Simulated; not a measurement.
The system is SrMg3.

```
Sr Mg
1.0
    -1.81308    5.58281    2.98407
     1.81308   -5.58281    2.98407
     1.81308    5.58281   -2.98407
Sr Mg
1 3
Direct
  0.34591 0.34591 0.00000
  0.23352 0.99240 0.24112
  0.75128 0.99240 0.75888
  0.83597 0.33597 0.50000
```

The cell comes from a database or a generator and needn't be the stable form of this composition.

```yaml
Program: an electronic-structure code
Task: single point
Functional: PBE
Potentials_or_basis: built-in PAW
Cutoff: "420 eV (not typed: the program's choice for these potentials)"
k_mesh: 9 × 9 × 9
Occupations: fermi-dirac, width 0.05 eV
Spin: no spin polarisation
```

On this cell: pressure 0.0 GPa; largest force 0.141 eV/Å; band gap on the k mesh none (metal or under the smearing width).

The same run follows on a disturbed copy (atoms moved at random, drawn with an rms of 0.05 Å):

```
Sr Mg
1.0
    -1.81308    5.58281    2.98407
     1.81308   -5.58281    2.98407
     1.81308    5.58281   -2.98407
Sr Mg
1 3
Direct
  0.34719 0.35356 0.01598
  0.22841 0.98854 0.23357
  0.75342 0.98456 0.76059
  0.83107 0.34076 0.50558
```

Problem. What changes?

Solution. The energy (extrapolated to zero smearing) moves by +1.5 meV/atom; pressure 0.0 GPa; largest force 0.305 eV/Å; band gap on the k mesh none (metal or under the smearing width).

Forces on the atoms (eV/Å):
```
Sr  -0.045 -0.165  0.252
Mg   0.020  0.119 -0.222
Mg   0.034  0.011 -0.101
Mg  -0.009  0.035  0.071
```

Stress tensor (GPa, compression positive):
```
 0.05  0.01  0.18
 0.01 -0.08 -0.18
 0.18 -0.18  0.14
```

Run times: of two timed runs behind this (PBE single point; inputs of 4 atoms), the shorter took 45 s of wall time and the longer 2.1 min, on 2 threads of Intel Xeon at 2.5 GHz (Skylake/Cascade Lake). Launch command: `dft run input.yaml --threads 2 --pin off --max-ram 5120MiB --backend cpu --events-out ev --progress --plain --runs-dir out`. The hosts were shared, and the program was a development build.
